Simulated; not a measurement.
# C₂H₃ClSSi: one molecule under many settings

How do the results and run time of C₂H₃ClSSi respond when the settings are drawn wide?

Method: the settings change from run to run; program: unnamed code, Gaussian basis.

## Step 1: The relaxed structure

The structure was relaxed beforehand with PBE0-D4 in a triple-zeta def2 set.

SMILES `C=C1S[SiH]1Cl`, 8 atoms, charge 0, spin multiplicity 1.

Atoms are counted from 1 here; the program's logs count them from 0.

Bond lengths: C1–C2 1.322 Å, C1–H6 1.084 Å, C1–H7 1.085 Å, C2–S3 1.807 Å, C2–Si4 1.796 Å, S3–Si4 2.095 Å, Si4–Cl5 2.033 Å, Si4–H8 1.472 Å. Angles: C2–C1–H6 119.9°, C2–C1–H7 122.4°, H6–C1–H7 117.6°, C1–C2–S3 133.2°, C1–C2–Si4 155.7°, S3–C2–Si4 71.1°, C2–S3–Si4 54.2°, C2–Si4–S3 54.7°, C2–Si4–Cl5 121.1°, C2–Si4–H8 123.2°, S3–Si4–Cl5 120.3°, S3–Si4–H8 119.7°, Cl5–Si4–H8 108.8°.

## Step 2: r2SCAN0/6-31G

This run has charge -1, multiplicity 2, atoms shaken by 0.15 Å.

in.yaml

```yaml
crystal:
  periodic: [false, false, false]
  atoms:
    - {symbol: C, position_ang: [1.237639, 1.045236, 0.733641]}
    - {symbol: C, position_ang: [0.673684, 0.041305, 0.137646]}
    - {symbol: S, position_ang: [0.652697, -1.586044, -0.264466]}
    - {symbol: Si, position_ang: [-1.106795, -0.792353, -0.718218]}
    - {symbol: Cl, position_ang: [-1.639256, -0.285608, -2.290968]}
    - {symbol: H, position_ang: [0.803212, 1.752217, 1.037135]}
    - {symbol: H, position_ang: [2.320582, 0.817699, 1.031023]}
    - {symbol: H, position_ang: [-2.126568, -0.952256, 0.169144]}
basis:
  gaussian: {orbitals: 6-31G}
total_charge: -1
magnetization: {spin_polarized: true, initial_magnetization: 1}
hamiltonian: {xc: {name: r2SCAN0}}
output: {forces: true}
```

Run with:

```bash
dft run in.yaml --threads 2 --pin off --events-out ev --progress --plain --max-ram 4352MiB
```

Output, shortened:

```text
Functional definition: r2SCAN0
  name "r2SCAN0"
  cite "Bursch, Neugebauer, Ehlert & Grimme, J. Chem. Phys. 156, 134105 (2022) doi:10.1063/5.0086040"
  cite "Furness, Kaplan, Ning, Perdew & Sun, J. Phys. Chem. Lett. 11, 8208 (2020) doi:10.1021/acs.jpclett.0c02405"
  cite "Furness, Kaplan, Ning, Perdew & Sun, J. Phys. Chem. Lett. 11, 9248 (2020) doi:10.1021/acs.jpclett.0c03077"
  parent r2scan
[...]
771 factors; integrals over basis functions are off by at most 2.4e-4 eV
[...]
mean field -33343.21900342 eV, -1225.3406975302 hartree, gradient 3.2e-5 eV, S^2 0.757797; 2 other end points of the search recorded, 0 dependent functions left out
[...]
reference -33343.21901218 eV, -1225.3406978520 hartree; 32, 31 occupied and 31, 32 virtual orbitals, 771 factors
Total energy: -33343.21901218 eV, -1225.3406978520 hartree
Atom 0 at     1.237639     1.045236     0.733641 Å, force     9.740580   -10.974665    -2.826209 eV/Å
Atom 1 at     0.673684     0.041305     0.137646 Å, force    -4.527257     3.482145    -1.378776 eV/Å
Atom 2 at     0.652697    -1.586044    -0.264466 Å, force     6.533207    -6.761414     0.476291 eV/Å
Atom 3 at    -1.106795    -0.792353    -0.718218 Å, force     2.630942    -4.119378    13.082762 eV/Å
Atom 4 at    -1.639256    -0.285608    -2.290968 Å, force    -5.037770     6.148954   -16.049129 eV/Å
Atom 5 at     0.803212     1.752217     1.037135 Å, force    -6.166401    10.995207     4.048725 eV/Å
Atom 6 at     2.320582     0.817699     1.031023 Å, force    -1.038679     0.970896     0.288342 eV/Å
Atom 7 at    -2.126568    -0.952256     0.169144 Å, force    -2.134622     0.258255     2.357995 eV/Å
Dipole moment:    -0.144908     0.392235    -0.091538 e Å
```

Wall time 8.5 s (2 threads of Arm Neoverse V1, shared host); peak memory 0.25 GiB.

Largest force 17.910 eV/Å, ⟨S²⟩ 0.758.

## Step 3: PBEsol/pcseg-2

Set apart from the defaults: D3(BJ) dispersion.

in.yaml

```yaml
crystal:
  periodic: [false, false, false]
  atoms:
    - {symbol: C, position_ang: [1.092327, 0.985985, 0.751075]}
    - {symbol: C, position_ang: [0.396897, 0.009641, 0.193848]}
    - {symbol: S, position_ang: [0.812624, -1.675899, -0.306352]}
    - {symbol: Si, position_ang: [-1.054324, -0.754953, -0.537338]}
    - {symbol: Cl, position_ang: [-1.709475, -0.211426, -2.383215]}
    - {symbol: H, position_ang: [0.618410, 1.939355, 0.955347]}
    - {symbol: H, position_ang: [2.138448, 0.876611, 1.016783]}
    - {symbol: H, position_ang: [-2.202807, -1.226316, 0.254051]}
basis:
  gaussian: {orbitals: pcseg-2}
hamiltonian: {xc: {name: PBEsol}, dispersion: d3bj}
```

The command is unchanged.

Output:

```text
Functional definition: PBEsol
  name "PBEsol"
  cite "Perdew et al., Phys. Rev. Lett. 100, 136406 (2008) doi:10.1103/PhysRevLett.100.136406"
  cite "Perdew, Burke & Ernzerhof, Phys. Rev. Lett. 77, 3865 (1996) doi:10.1103/PhysRevLett.77.3865"
  parent pbesol
  exchange = pbesol_x
  correlation = pbesol_c
1254 factors; their error is unknown
mean field evaluation 1: about -33267.1395 eV, gradient 8.6e1 eV
mean field evaluation 2: about -33127.1885 eV, gradient 2.0e2 eV
mean field evaluation 4: about -33283.5365 eV, gradient 2.9e1 eV
mean field evaluation 8: about -33285.7611 eV, gradient 2.5e-1 eV
mean field evaluation 16: about -33285.7051 eV, gradient 3.6e-4 eV
mean field -33285.70509150 eV, -1223.2271002512 hartree, gradient 3.2e-5 eV, S^2 0.000000; 0 other end points of the search recorded, 0 dependent functions left out
reference -33285.70513859 eV, -1223.2271019818 hartree; 31, 31 occupied and 173, 173 virtual orbitals, 1254 factors
Total energy: -33285.81449568 eV, -1223.2311207810 hartree
```

It took 3 s on 2 threads of Arm Neoverse V1, shared host.

## Step 4: r2SCAN50/def2-mTZVPP

Set apart from the defaults: a point charge of 1.00 e beside it, D3(BJ) dispersion, the search for lower states set to light.

in.yaml: that of step 3 with these lines changed.

```diff
@@ -12,3 +12,5 @@
 basis:
-  gaussian: {orbitals: pcseg-2}
-hamiltonian: {xc: {name: PBEsol}, dispersion: d3bj}
+  gaussian: {orbitals: def2-mTZVPP, point_charges: [{charge: 1.00, position_ang: [6.228, -0.825, 0.553]}]}
+hamiltonian: {xc: {name: r2SCAN50}, dispersion: d3bj}
+scf: {lower_state_search: light}
+output: {forces: true}
```

Launched as before.

Output, shortened:

```text
Warning: the engine holds no damping parameters fitted to this dispersion correction and functional, so the run takes those fitted to r2scan50 beside the three-body term, which d3bj leaves out (hamiltonian.dispersion, under Limitations)
Functional definition: r2SCAN50
  name "r2SCAN50"
  cite "Bursch, Neugebauer, Ehlert & Grimme, J. Chem. Phys. 156, 134105 (2022) doi:10.1063/5.0086040"
  cite "Furness, Kaplan, Ning, Perdew & Sun, J. Phys. Chem. Lett. 11, 8208 (2020) doi:10.1021/acs.jpclett.0c02405"
  cite "Furness, Kaplan, Ning, Perdew & Sun, J. Phys. Chem. Lett. 11, 9248 (2020) doi:10.1021/acs.jpclett.0c03077"
  parent r2scan
[...]
1227 factors; integrals over basis functions are off by at most 1.2e-3 eV
[...]
mean field -33355.78781211 eV, -1225.8025927300 hartree, gradient 6.6e-5 eV, S^2 0.000000; 0 other end points of the search recorded, 0 dependent functions left out
[...]
reference -33355.78781830 eV, -1225.8025929575 hartree; 31, 31 occupied and 103, 103 virtual orbitals, 1227 factors
Total energy: -33355.88288281 eV, -1225.8060865136 hartree
Atom 0 at     1.092327     0.985985     0.751075 Å, force    -0.269878    -0.242525    -0.200172 eV/Å
Atom 1 at     0.396897     0.009641     0.193848 Å, force     0.331055     0.455369     0.241385 eV/Å
Atom 2 at     0.812624    -1.675899    -0.306352 Å, force     0.158933    -0.026987     0.032048 eV/Å
Atom 3 at    -1.054324    -0.754953    -0.537338 Å, force    -0.495719     0.068214    -0.083605 eV/Å
Atom 4 at    -1.709475    -0.211426    -2.383215 Å, force     0.162185    -0.062541     0.247860 eV/Å
Atom 5 at     0.618410     1.939355     0.955347 Å, force     0.154395    -0.276027    -0.049521 eV/Å
Atom 6 at     2.138448     0.876611     1.016783 Å, force    -0.303746     0.023755    -0.043473 eV/Å
Atom 7 at    -2.202807    -1.226316     0.254051 Å, force     0.294941     0.080488    -0.123887 eV/Å
Dipole moment:    -0.440320     0.141238     0.109523 e Å
```

Wall time 6 s (2 threads of Arm Neoverse V1, shared host); peak memory 0.32 GiB.

Largest force 0.613 eV/Å, dipole 2.28 D.

## Step 5: B3LYP5/def2-TZVPP

in.yaml: that of step 4 with these lines changed.

```diff
@@ -12,5 +12,4 @@
 basis:
-  gaussian: {orbitals: def2-mTZVPP, point_charges: [{charge: 1.00, position_ang: [6.228, -0.825, 0.553]}]}
-hamiltonian: {xc: {name: r2SCAN50}, dispersion: d3bj}
-scf: {lower_state_search: light}
+  gaussian: {orbitals: def2-TZVPP}
+hamiltonian: {xc: {name: B3LYP5}}
 output: {forces: true}
```

Launched as before.

Output, shortened:

```text
Functional definition: B3LYP5
  name "B3LYP5"
  cite "Stephens, Devlin, Chabalowski & Frisch, J. Phys. Chem. 98, 11623 (1994) doi:10.1021/j100096a001"
  cite "Becke, Phys. Rev. A 38, 3098 (1988) doi:10.1103/PhysRevA.38.3098"
  cite "Lee, Yang & Parr, Phys. Rev. B 37, 785 (1988) doi:10.1103/PhysRevB.37.785"
  cite "Vosko, Wilk & Nusair, Can. J. Phys. 58, 1200 (1980) doi:10.1139/p80-159"
[...]
1437 factors; their error is unknown
[...]
mean field -33355.88680795 eV, -1225.8062307600 hartree, gradient 6.3e-5 eV, S^2 0.000000; 0 other end points of the search recorded, 0 dependent functions left out
[...]
reference -33355.88708222 eV, -1225.8062408392 hartree; 31, 31 occupied and 199, 199 virtual orbitals, 1437 factors
Total energy: -33355.88708222 eV, -1225.8062408392 hartree
Atom 0 at     1.092327     0.985985     0.751075 Å, force     0.070011     0.131084     0.073261 eV/Å
Atom 1 at     0.396897     0.009641     0.193848 Å, force    -0.095260     0.175418     0.050736 eV/Å
Atom 2 at     0.812624    -1.675899    -0.306352 Å, force     0.280670    -0.392472    -0.045350 eV/Å
Atom 3 at    -1.054324    -0.754953    -0.537338 Å, force    -0.198203    -0.017917     0.221090 eV/Å
Atom 4 at    -1.709475    -0.211426    -2.383215 Å, force    -0.120360     0.074449    -0.256798 eV/Å
Atom 5 at     0.618410     1.939355     0.955347 Å, force     0.051310    -0.030958     0.003861 eV/Å
Atom 6 at     2.138448     0.876611     1.016783 Å, force    -0.049392     0.027788    -0.004343 eV/Å
Atom 7 at    -2.202807    -1.226316     0.254051 Å, force     0.061224     0.032608    -0.042459 eV/Å
Dipole moment:    -0.148235     0.106368     0.154680 e Å
```

It took 8 s on 2 threads of Arm Neoverse V1, shared host; peak memory 0.67 GiB.

Largest force 0.485 eV/Å, dipole 1.15 D.

## Step 6: HF/cc-pVTZ-DK

in.yaml: that of step 5 with these lines changed.

```diff
@@ -12,4 +12,4 @@
 basis:
-  gaussian: {orbitals: def2-TZVPP}
-hamiltonian: {xc: {name: B3LYP5}}
+  gaussian: {orbitals: cc-pVTZ-DK}
+hamiltonian: {xc: {name: HF}}
 output: {forces: true}
```

Same command.

Output, shortened:

```text
Functional definition: HF
  name "HF"
  cite "Fock, Z. Phys. 61, 126 (1930) doi:10.1007/BF01340294"
  parent pbe
[...]
1726 factors; their error is unknown
[...]
mean field -33379.14481144 eV, -1226.6609466236 hartree, gradient 8.6e-5 eV, S^2 0.000000; 0 other end points of the search recorded, 0 dependent functions left out
[...]
reference -33379.14481144 eV, -1226.6609466236 hartree; 31, 31 occupied and 173, 173 virtual orbitals, 1726 factors
Total energy: -33379.14481144 eV, -1226.6609466236 hartree
Relativity: scalar
Atom 0 at     1.092327     0.985985     0.751075 Å, force    -0.240107    -0.290048    -0.170438 eV/Å
Atom 1 at     0.396897     0.009641     0.193848 Å, force     0.422437     0.904484     0.446037 eV/Å
Atom 2 at     0.812624    -1.675899    -0.306352 Å, force     0.082463    -0.257046    -0.075654 eV/Å
Atom 3 at    -1.054324    -0.754953    -0.537338 Å, force    -0.184074    -0.229145     0.240893 eV/Å
Atom 4 at    -1.709475    -0.211426    -2.383215 Å, force    -0.069354     0.059500    -0.142309 eV/Å
Atom 5 at     0.618410     1.939355     0.955347 Å, force     0.189899    -0.335541    -0.070340 eV/Å
Atom 6 at     2.138448     0.876611     1.016783 Å, force    -0.387638     0.032846    -0.092766 eV/Å
Atom 7 at    -2.202807    -1.226316     0.254051 Å, force     0.186375     0.114951    -0.135423 eV/Å
Dipole moment:    -0.192596     0.168980     0.198976 e Å
```

Wall time 5.5 s (2 threads of Arm Neoverse V1, shared host); peak memory 0.63 GiB.

Largest force 1.093 eV/Å, dipole 1.56 D.

(Part 1 of 2 ends here.)
